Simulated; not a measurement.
# Si: Sn on a Si site, part 2 of 4

What does Sn on a Si site do to the electrons of Si (C2/m host)? The defect is relaxed in a supercell and its densities are compared with the perfect crystal's.

DFT PBE, scalar-relativistic, plane waves, PAW. Earlier steps stand in the parts before.

**3. Relaxing the defect cell**

Atoms within 3.2 Å of the site are nudged at random by about 0.03 Å, and the nearest get small starting moments, so that symmetry and spin can break.

input.yaml reads:

```yaml
crystal:
  lattice:
    - [-1.0e-06, -7.691861, 0.0]
    - [6.1674, 1.922965, 6.288814]
    - [-7.661131, 1.922965, 6.288814]
  atoms:
    - { symbol: Sn, position: [0.2185737404, 0.489357138, 0.3793585078], spin: 0.5 }
    - { symbol: Si, position: [0.468491, 0.992512, 0.881452] }
    - { symbol: Si, position: [0.718491, 0.492512, 0.381452] }
    - { symbol: Si, position: [0.968491, 0.992512, 0.881452] }
    - { symbol: Si, position: [0.031509, 0.007488, 0.118548] }
    - { symbol: Si, position: [0.2816467299, 0.5050446989, 0.6164382883], spin: 0.5 }
    - { symbol: Si, position: [0.531509, 0.007488, 0.118548] }
    - { symbol: Si, position: [0.781509, 0.507488, 0.618548] }
    - { symbol: Si, position: [0.163349, 0.885698, 0.767698] }
    - { symbol: Si, position: [0.663349, 0.885698, 0.767698] }
    - { symbol: Si, position: [0.4079631298, 0.3814258284, 0.2640240937], spin: 0.5 }
    - { symbol: Si, position: [0.9152524483, 0.3823868746, 0.2737395371], spin: 0.5 }
    - { symbol: Si, position: [0.086651, 0.614302, 0.732302] }
    - { symbol: Si, position: [0.586651, 0.614302, 0.732302] }
    - { symbol: Si, position: [0.336651, 0.114302, 0.232302] }
    - { symbol: Si, position: [0.836651, 0.114302, 0.232302] }
    - { symbol: Si, position: [0.014327, 0.241397, 0.815911] }
    - { symbol: Si, position: [0.514327, 0.241397, 0.815911] }
    - { symbol: Si, position: [0.2654907624, 0.7406610052, 0.3128977682], spin: 0.5 }
    - { symbol: Si, position: [0.764327, 0.741397, 0.315911] }
    - { symbol: Si, position: [0.235673, 0.258603, 0.684089] }
    - { symbol: Si, position: [0.735673, 0.258603, 0.684089] }
    - { symbol: Si, position: [0.485673, 0.758603, 0.184089] }
    - { symbol: Si, position: [0.985673, 0.758603, 0.184089] }
    - { symbol: Si, position: [0.146394, 0.019898, 0.565679] }
    - { symbol: Si, position: [0.646394, 0.019898, 0.565679] }
    - { symbol: Si, position: [0.396394, 0.519898, 0.065679] }
    - { symbol: Si, position: [0.896394, 0.519898, 0.065679] }
    - { symbol: Si, position: [0.103606, 0.480102, 0.934321] }
    - { symbol: Si, position: [0.603606, 0.480102, 0.934321] }
    - { symbol: Si, position: [0.353606, 0.980102, 0.434321] }
    - { symbol: Si, position: [0.853606, 0.980102, 0.434321] }
magnetization:
  spin_polarized: true
basis:
  ecutwfc: 420
  fft_grid_basis: typed
kpoints:
  mp_grid: { grid: [2, 2, 1] }
hamiltonian:
  xc: pbe
  pseudopotentials: { kind: paw }
scf:
  occupations: { method: gaussian, width: 0.05 }
output:
  forces: true
  stress: false
  eigenvalues: false
  bader: false
  write_density: false
  volumetric_format: npy
  populations: true
relax:
  adjacent_minimum: "off"
  max_steps: 30
  f_tol: 0.05
```

Command:

```console
dft run input.yaml --threads 4 --pin off --max-ram 10240MiB --backend cpu --events-out ev --progress --plain --runs-dir out
```

The program printed:

```text
settings of this run that can trade accuracy for cost: output.eigenvalues: false. Do not mix this run's numbers with those of runs without the same settings; the input reference describes each key
Warning: RAYON_NUM_THREADS=4 ignored (pool sized by the plan → 4); use --threads N
Engine: dft, aarch64-unknown-linux-gnu
Pseudopotentials: kind: paw
Pseudopotential: Sn, paw, valence charge 14, recommended cutoff 420 eV (normal), Sn.paw
Pseudopotential: Si, paw, valence charge 4, recommended cutoff 420 eV (normal), Si.paw
Functional definition: PBE
  parameter kappa = 0.804
  parameter beta = 0.06672455060314922
  exchange = pbe_x(kappa = kappa, mu = beta*pi^2/3)
  correlation = pbe_c(beta = beta)
Crystal: 32 atoms, lattice volume = 668.923 Å³
Basis set: ecut = 420 eV, 13067 PW (Γ), exchange–correlation on 108×128×144 points (8 copies of the dense FFT grid, shifted against one another)
Bands: 103, of which v1, the nominal top of the filled ones, is band 69 counted from 1 (68 counted from 0)
Symmetry: 1 space group operations
Space group: P1 (ITA 1), of the structure as read, at distance tolerance 8.7e-5 Å
Magnetic group: BNS 1.1 (UNI 1), of the structure as read, at distance tolerance 8.7e-5 Å
k-points: 4
Non-local potential: Sn, projectors of the file, l = 0: 2, l = 1: 2, l = 2: 2, l = 3: 2
Non-local potential: Si, projectors of the file, l = 0: 2, l = 1: 2, l = 2: 2
PAW form: soft (Blöchl's): semilocal exchange-correlation on the pseudo side does not see the compensation charge
PAW one-centre angular grid: Sn, 590 points (default); XC on 64 Gauss nodes
PAW one-centre angular grid: Si, 110 points (default); XC on 64 Gauss nodes
Initial density: superposition of atomic densities (chi_scale 0.1, normalization cell)
Starting moments: Σ|m| = 2.5 μB on 5 of 32 sites
Initial wavefunctions: pseudopotential atomic-orbital guess
Functional: x = pbe(κ = 0.804, μ = 0.2195149727645171), c = pbe(β = 0.06672455060314922)
SCF iter   1: F=—  HF=-25732.938846 eV  |F-HF|=—  |Δ(HF+E_count)|=         —  Δρ=2.38e-2 (↑2.32e-2 ↓2.38e-2)  dr2=1.49e1  dr2_m=2.51e-1  M=0.000 μB ∫|m|=0.501 μB  β_m=0.30  ethr=3.10e-3  ⟨swp⟩=8.0  Hψ=4309  notcnv=0  defer=22
preconditioner: auto → Resta (q_TF=auto, 2.097 Å⁻¹)  ε∞=5.1  [insulator: Δε(μ)=0.452 eV  Ē_g=8.058 eV  σ=0.050 eV  W_gap=1.00  n_scr=106 (ndim 8)  ℏωp=16.2 eV  f_vac=0.000  D(μ)=0.00/eV (n_scr^D=0)  ε∞_Penn≈5.1]
spin=Collinear: Resta preconditioning applied to the charge; magnetization (m = ρ↑ − ρ↓) channel mixes plain (no charge-response kernel on spin).
SCF iter   2: F=—  HF=-25731.391835 eV  |F-HF|=—  |Δ(HF+E_count)|=    1.55e0  Δρ=1.78e-2 (↑1.72e-2 ↓1.78e-2)  dr2=8.26e0  dr2_m=1.27e-1  M=0.000 μB ∫|m|=0.393 μB  β_m=0.30  ethr=3.10e-3  ⟨swp⟩=1.0  Hψ=952  notcnv=0  defer=36
SCF iter   3: F=—  HF=-25729.513739 eV  |F-HF|=—  |Δ(HF+E_count)|=    1.88e0  Δρ=4.39e-3 (↑3.65e-3 ↓4.39e-3)  dr2=2.88e-1  dr2_m=6.38e-2  M=0.004 μB ∫|m|=0.303 μB  β_m=0.30  ethr=3.10e-3  ⟨swp⟩=3.1  Hψ=1164  notcnv=0  defer=36
SCF iter   4: F=—  HF=-25729.527864 eV  |F-HF|=—  |Δ(HF+E_count)|=   1.41e-2  Δρ=2.99e-3 (↑2.63e-3 ↓2.99e-3)  dr2=1.23e-1  dr2_m=3.24e-2  M=0.001 μB ∫|m|=0.241 μB  β_m=0.30  ethr=2.09e-4  ⟨swp⟩=2.5  Hψ=1083  notcnv=0  defer=216
SCF iter   5: F=—  HF=-25729.580764 eV  |F-HF|=—  |Δ(HF+E_count)|=   5.29e-2  Δρ=1.89e-3 (↑1.89e-3 ↓1.70e-3)  dr2=1.71e-2  dr2_m=1.67e-2  M=0.000 μB ∫|m|=0.188 μB  β_m=0.30  ethr=8.88e-5  ⟨swp⟩=2.1  Hψ=1217  notcnv=0  defer=216
SCF iter   6: F=—  HF=-25729.599752 eV  |F-HF|=—  |Δ(HF+E_count)|=   1.90e-2  Δρ=1.30e-3 (↑1.15e-3 ↓1.30e-3)  dr2=3.64e-3  dr2_m=8.69e-3  M=0.000 μB ∫|m|=0.150 μB  β_m=0.30  ethr=1.24e-5  ⟨swp⟩=2.0  Hψ=1376  notcnv=0  defer=216
SCF iter   7: F=—  HF=-25729.608742 eV  |F-HF|=—  |Δ(HF+E_count)|=   8.99e-3  Δρ=9.03e-4 (↑8.38e-4 ↓9.03e-4)  dr2=5.58e-4  dr2_m=4.56e-3  M=0.000 μB ∫|m|=0.119 μB  β_m=0.30  ethr=2.64e-6  ⟨swp⟩=2.0  Hψ=1158  notcnv=0  defer=216
Mixer restart at iter 7: flushing history
spin-set hold released at iteration 7 (site moments contracting): the magnetisation degrees of freedom join the quasi-Newton model from the next iteration; the mixer history was flushed
SCF iter   8: F=—  HF=-25729.611036 eV  |F-HF|=—  |Δ(HF+E_count)|=   2.29e-3  Δρ=6.51e-4 (↑6.17e-4 ↓6.51e-4)  dr2=2.75e-4  dr2_m=2.42e-3  M=0.000 μB ∫|m|=0.094 μB  β_m=0.65  ethr=4.04e-7  ⟨swp⟩=2.1  Hψ=1094  notcnv=0  defer=216
SCF iter   9: F=—  HF=-25729.614323 eV  |F-HF|=—  |Δ(HF+E_count)|=   3.29e-3  Δρ=6.63e-5 (↑6.63e-5 ↓6.35e-5)  dr2=1.53e-5  dr2_m=2.40e-5  M=-0.000 μB ∫|m|=0.022 μB  β_m=0.79  ethr=1.99e-7  ⟨swp⟩=3.5  Hψ=1517  notcnv=0  defer=216
SCF iter  10: F=—  HF=-25729.614420 eV  |F-HF|=—  |Δ(HF+E_count)|=   9.71e-5  Δρ=2.50e-5 (↑2.42e-5 ↓2.50e-5)  dr2=4.90e-6  dr2_m=3.29e-6  M=-0.000 μB ∫|m|=0.009 μB  β_m=0.89  ethr=1.11e-8  ⟨swp⟩=4.0  Hψ=2410  notcnv=0
SCF iter  11: F=-25729.614438 eV  HF=-25729.614438 eV  |F-HF|=2.26e-7  |Δ(HF+E_count)|=   1.80e-5  Δρ=3.72e-6 (↑3.57e-6 ↓3.72e-6)  dr2=5.25e-7  dr2_m=4.73e-8  M=0.000 μB ∫|m|=0.001 μB  ethr=3.55e-9  ⟨swp⟩=3.9  Hψ=2003  notcnv=0
WARN: the starting moments were not kept: the SCF closed with an absolute magnetisation of 1.2e-3 μB, where they sum to 2.5 μB in size (5 sites). That is at most 0.1 of that sum. Measured as dr2_m measures the in/out step, that magnetisation stands 1.6e-8 eV from none, at or under the dr2_threshold of 6.3e-5 eV: it is no larger than a step whose dr2_m would equal this threshold. The system may hold no moment; this SCF shows only that its start led to no more than that. To try another start: raise the starting moments (crystal.atoms[].spin, magnetization.per_species, magnetization.initial_magnetization, or on a non-collinear deck that types none of these the spinor_matrix: blocks that start its atoms; where the total moment is fixed, keep their sum and leave initial_magnetization as it is; typed ones take the place of any that the run laid by itself, positive ones on a crystal's lanthanoids without a Hubbard term where scf.initial_density.shell_occupations: [] is typed) or, if the notice of its spin-set hold's release reads "site moments contracting" or "site moments show no strong build", lengthen the hold (scf.mixing.spin_hold: { on: { confirm: 4 } }). Each may lead to a state that holds a moment. A second SCF, from the converged charge density, with the starting moments and any scf.initial_density.shell_occupations laid on it anew, would have followed, and was not run: the deck does not ask for one (magnetization.retry_lost_moments is false, the default). To let it run, set magnetization.retry_lost_moments: true and run the deck again, where that key's refused combinations let it; where memory then withholds it, that run's warning says so.
SCF 1 converged in 11 iterations: F = -25729.614438 eV  dr2 = 5.25e-7
relax step   1: F+E_penalty+E_count = -25729.61443850 eV  Δ(F+E_penalty+E_count) = +0.000e0 eV  max|allowed force component| = 2.533e0 eV/Å  Δτ_max = 0.0000 Å  (11 SCF iters, dr2 threshold 6.25e-5 eV, accepted)
[... 14 lines left out ...]
relax step   2: F+E_penalty+E_count = -25730.53213565 eV  Δ(F+E_penalty+E_count) = -9.177e-1 eV  max|allowed force component| = 3.014e-1 eV/Å  Δτ_max = 0.1963 Å  (6 SCF iters, dr2 threshold 1.00e-4 eV, accepted)
[... 11 lines left out ...]
relax step   3: F+E_penalty+E_count = -25730.56814413 eV  Δ(F+E_penalty+E_count) = -3.601e-2 eV  max|allowed force component| = 6.846e-2 eV/Å  Δτ_max = 0.0418 Å  (6 SCF iters, dr2 threshold 5.68e-6 eV, accepted)
[... 12 lines left out ...]
relax step   4: F+E_penalty+E_count = -25730.57366804 eV  Δ(F+E_penalty+E_count) = -5.524e-3 eV  max|allowed force component| = 2.011e-2 eV/Å  Δτ_max = 0.0201 Å  (7 SCF iters, accepted)
SCF converged after 7 iterations
Magnetization: 0.0000 μB (69.0000 up, 69.0000 down)
Absolute magnetization: 0.0000 μB (∫|ρ↑−ρ↓|, with the PAW one-centre terms)
Spin contamination: 0.0000 ħ² per cell (⟨S²⟩ above its minimum at these occupations)
Per-site moments (μB) at R_I (Å): [(-9.416962532172428e-8, 1.0331827648083463), (-2.0161354569556268e-8, 0.9554188237708835), (4.115101470853772e-8, 0.9649921465957062), (-6.192028922785398e-9, 0.9583125687558149), (-3.606085921211101e-8, 0.9583125687558149), (1.5263573871681579e-7, 0.9582611960481443), (-2.285319070991555e-8, 0.9554188237708835), (4.9205958507829264e-8, 0.9637490096832746), (2.0563233934579667e-8, 0.9801821324367992), (1.7942089812754687e-8, 0.9756266211422259), (-2.4904038202106936e-8, 0.9673217210793144), (3.093299089406668e-8, 0.9677944614912822), (-4.3456391739407284e-8, 0.9669540728048953), (-5.8654844787966813e-8, 0.9658429661351818), (4.731167837072039e-8, 0.9673217210793144), (-2.0279331856094825e-8, 0.9677944614912822), (9.143274253457076e-8, 0.9544241430986641), (8.639478027557388e-8, 0.9582035818009679), (2.624213833408196e-8, 0.9485245417025949), (-1.2859537339557479e-7, 0.9566456628783989), (-1.3386407018639646e-7, 0.9582611960481443), (-7.840698223751791e-8, 0.9548463426961723), (6.638062205995054e-8, 0.953010862124538), (1.2738985373044882e-7, 0.9567573371019047), (1.5651526423307797e-8, 0.9585968474336012), (3.1583927055800115e-8, 0.9548463426961723), (-1.2070174317030416e-8, 0.953010862124538), (-1.223548434811206e-8, 0.9558604258915815), (-1.5244093647372343e-8, 0.9544241430986641), (-3.634355556131951e-8, 0.9558604258915815), (-9.789834153626308e-8, 0.9485245417025949), (3.0382494199956704e-8, 0.9566456628783989)]
Free energy (F): -25730.573668 eV
Harris-Foulkes:  -25730.573668 eV  (|F-HF|=5.28e-10)
Internal energy: -25730.573423 eV  (E = F + TS)
E sigma→0 (E₀):  -25730.573545 eV
Entropy (-TS):   -0.000245 eV (-0.008 meV/atom)
Fermi energy:    6.407956 eV
--- Per-component energies (eV) ---
  E_band       = -18.225766
  E_kinetic    = 1447.461570
  E_local      = -2675.019046  (includes V_loc(G=0)·N_el)
  E_nonlocal   = 774.857514
  E_hartree    = 1209.833697
  E_xc         = -2094.934722
  E_vxc        = -1547.462156  (∫ρ·V_xc dr)
  E_paw        = -20036.596932  (= ΣΔE_a)
  E_vpaw       = -437.731954  (= ΣTr[D̂ρ^β])
  E_aug_tail   = 0.000187  (compensation charges beyond the density's cutoff)
  E_ewald      = -4356.175691
  E_smearing   = -0.000245  (= −TS)
  E_closure    = 0.000000  (closes the sum)
  Σ components = -25730.573668   (vs F -25730.573668, Δ=0.00e0)
--- Forces (eV/Å), atoms counted from 1 ---
  atom   1  Sn    -0.00999988    -0.00673466    -0.00027413
  atom   2  Si    -0.00407186     0.00139068    -0.01034983
  atom   3  Si    -0.00544922     0.00325818     0.00253815
  atom   4  Si     0.00107020    -0.00284383    -0.00379899
  atom   5  Si    -0.02010603    -0.00983833    -0.00456672
  atom   6  Si    -0.01443069    -0.01189428    -0.00981091
  atom   7  Si     0.00135469     0.00804100     0.00569584
  atom   8  Si    -0.00000852     0.00680221    -0.00611084
  atom   9  Si     0.00321358     0.00134212    -0.00602214
  atom  10  Si     0.00201268     0.00022704    -0.00587336
  atom  11  Si    -0.00255247    -0.00283929    -0.00958591
  atom  12  Si    -0.01186492     0.00633562     0.00333212
  atom  13  Si     0.00554861     0.01326119    -0.00222099
  atom  14  Si     0.01088781    -0.00944311    -0.00495867
  atom  15  Si     0.00695779    -0.00217631    -0.00347593
  atom  16  Si    -0.00019417     0.00080973    -0.00026894
  atom  17  Si     0.00594291     0.00160120     0.00649299
  atom  18  Si    -0.00317399    -0.00323953     0.00943072
  atom  19  Si    -0.00834077     0.00754154     0.00642833
  atom  20  Si     0.00114838    -0.01133205     0.00232795
  atom  21  Si    -0.00439774     0.00408748     0.00236118
  atom  22  Si     0.00249669    -0.00193203     0.00039456
  atom  23  Si    -0.00582315     0.01125146     0.00814440
  atom  24  Si     0.00577110    -0.00130082    -0.00978838
  atom  25  Si     0.01380546    -0.00108851     0.00843596
  atom  26  Si    -0.00095689    -0.00083168     0.00638017
  atom  27  Si     0.01679619     0.00194524    -0.00913824
  atom  28  Si     0.01328205    -0.00678368     0.00352062
  atom  29  Si     0.01352782     0.00293170     0.00523505
  atom  30  Si    -0.01604442     0.00078892     0.01631920
  atom  31  Si     0.00614303     0.00122620     0.00246057
  atom  32  Si    -0.00253549    -0.00056263    -0.00326063
  max |Σ_I F_I| component: 8.79e-6 eV/Å
--- Relaxed structure (4 steps of the walk, 4 accepted, 0 SCFs on fresh bases) ---
  F+E_penalty+E_count = -25730.57366804 eV   max|allowed force component| = 2.011e-2 eV/Å
  atoms:
    - { symbol: Sn, position: [0.2178992200526031, 0.4840400618208626, 0.38812242031471605] }
    - { symbol: Si, position: [0.4677988258633781, 0.9907487308041029, 0.8791772394805832] }
    - { symbol: Si, position: [0.7162822051189638, 0.49047470853627306, 0.37950397277831743] }
    - { symbol: Si, position: [0.9673392064170343, 0.993177373849637, 0.8811119677270789] }
    - { symbol: Si, position: [0.030603314847234848, 0.007131797910679444, 0.116266179515425] }
    - { symbol: Si, position: [0.2888973965507347, 0.5113953790958314, 0.6418024147395719] }
    - { symbol: Si, position: [0.5296329282933998, 0.0007346412005337644, 0.11347161815968806] }
    - { symbol: Si, position: [0.7816565051076715, 0.5062425901519557, 0.6163416157785605] }
    - { symbol: Si, position: [0.16219967902077997, 0.8879564902219086, 0.7658625038799125] }
    - { symbol: Si, position: [0.6642997966780331, 0.886583962092728, 0.766055311662606] }
    - { symbol: Si, position: [0.4221259687579918, 0.37823323664836767, 0.25594118624908463] }
    - { symbol: Si, position: [0.8941839592278795, 0.37570548787442876, 0.26052658800028944] }
    - { symbol: Si, position: [0.08348639641189509, 0.6172556653867514, 0.7379205277846722] }
    - { symbol: Si, position: [0.5953362954692567, 0.6172354591307821, 0.7364900421140351] }
    - { symbol: Si, position: [0.3380940413887111, 0.1112749791843312, 0.2265888051214337] }
    - { symbol: Si, position: [0.8307049650548267, 0.10880228049467633, 0.22815966137364116] }
    - { symbol: Si, position: [0.012260537598806964, 0.2418769848245585, 0.8185150942198465] }
    - { symbol: Si, position: [0.516994115846994, 0.24060868441447547, 0.8172505168999218] }
    - { symbol: Si, position: [0.2667556741021944, 0.7520237281662431, 0.3136802761613974] }
    - { symbol: Si, position: [0.7637443556556034, 0.7399124305577267, 0.31531834277067855] }
    - { symbol: Si, position: [0.2369644134921168, 0.2584245245241465, 0.6911492495066882] }
    - { symbol: Si, position: [0.7366866363108338, 0.2587688954818533, 0.683964490035082] }
    - { symbol: Si, position: [0.4858684443412381, 0.7561368185359005, 0.1827420708360995] }
    - { symbol: Si, position: [0.9857256086988748, 0.7593617592444757, 0.18398079907717088] }
    - { symbol: Si, position: [0.14603116421709342, 0.02348832382754723, 0.5644804069094767] }
    - { symbol: Si, position: [0.6471188719605265, 0.020590772122454637, 0.564857050558726] }
    - { symbol: Si, position: [0.39685595846833976, 0.5193058560886935, 0.062297307307487365] }
    - { symbol: Si, position: [0.8949680123009862, 0.5184493256052913, 0.06877430687338892] }
    - { symbol: Si, position: [0.10134703140051132, 0.4803244069665095, 0.9369002821065395] }
    - { symbol: Si, position: [0.6074695708629649, 0.48162865688424805, 0.9331168338815886] }
    - { symbol: Si, position: [0.3559000028812355, 0.9882655801406982, 0.43263581785512195] }
    - { symbol: Si, position: [0.8526707084012871, 0.9799229533113285, 0.4321462954211725] }
--- Löwdin populations: 32 sites ---
  site symbol       q [e]    m [muB]
     0     Sn     13.7501    -0.0000
     1     Si      3.9537    -0.0000
     2     Si      3.9469     0.0000
     3     Si      3.9569    -0.0000
     4     Si      3.9549    -0.0000
     5     Si      4.0159     0.0000
     6     Si      3.9651    -0.0000
     7     Si      3.9610     0.0000
     8     Si      3.9452     0.0000
     9     Si      3.9438     0.0000
    10     Si      4.0116    -0.0000
    11     Si      4.0148     0.0000
    12     Si      3.9380    -0.0000
    13     Si      3.9488    -0.0000
    14     Si      3.9394     0.0000
    15     Si      3.9382    -0.0000
    16     Si      3.9848     0.0000
    17     Si      3.9840     0.0000
    18     Si      4.0409     0.0000
    19     Si      3.9815    -0.0000
    20     Si      3.9748    -0.0000
    21     Si      3.9803    -0.0000
    22     Si      3.9757     0.0000
    23     Si      3.9785     0.0000
    24     Si      3.9540     0.0000
    25     Si      3.9505     0.0000
    26     Si      3.9520    -0.0000
    27     Si      3.9484    -0.0000
    28     Si      3.9519    -0.0000
    29     Si      3.9453    -0.0000
    30     Si      3.9559    -0.0000
    31     Si      3.9525     0.0000
  spilling = 0.009456 (of n_electrons = 138.000000)
settings of this run that can trade accuracy for cost: output.eigenvalues: false. Do not mix this run's numbers with those of runs without the same settings; the input reference describes each key
```

Wall time 35 s (4 threads of Arm Neoverse V2, shared host); peak memory 2 GiB.

```tsv
step	energy from step 1 (eV)	largest force component (eV/Å)
1	0.000	2.533
2	-0.918	0.301
3	-0.954	0.068
4	-0.959	0.020
```

(Continued in part 3 of 4.)
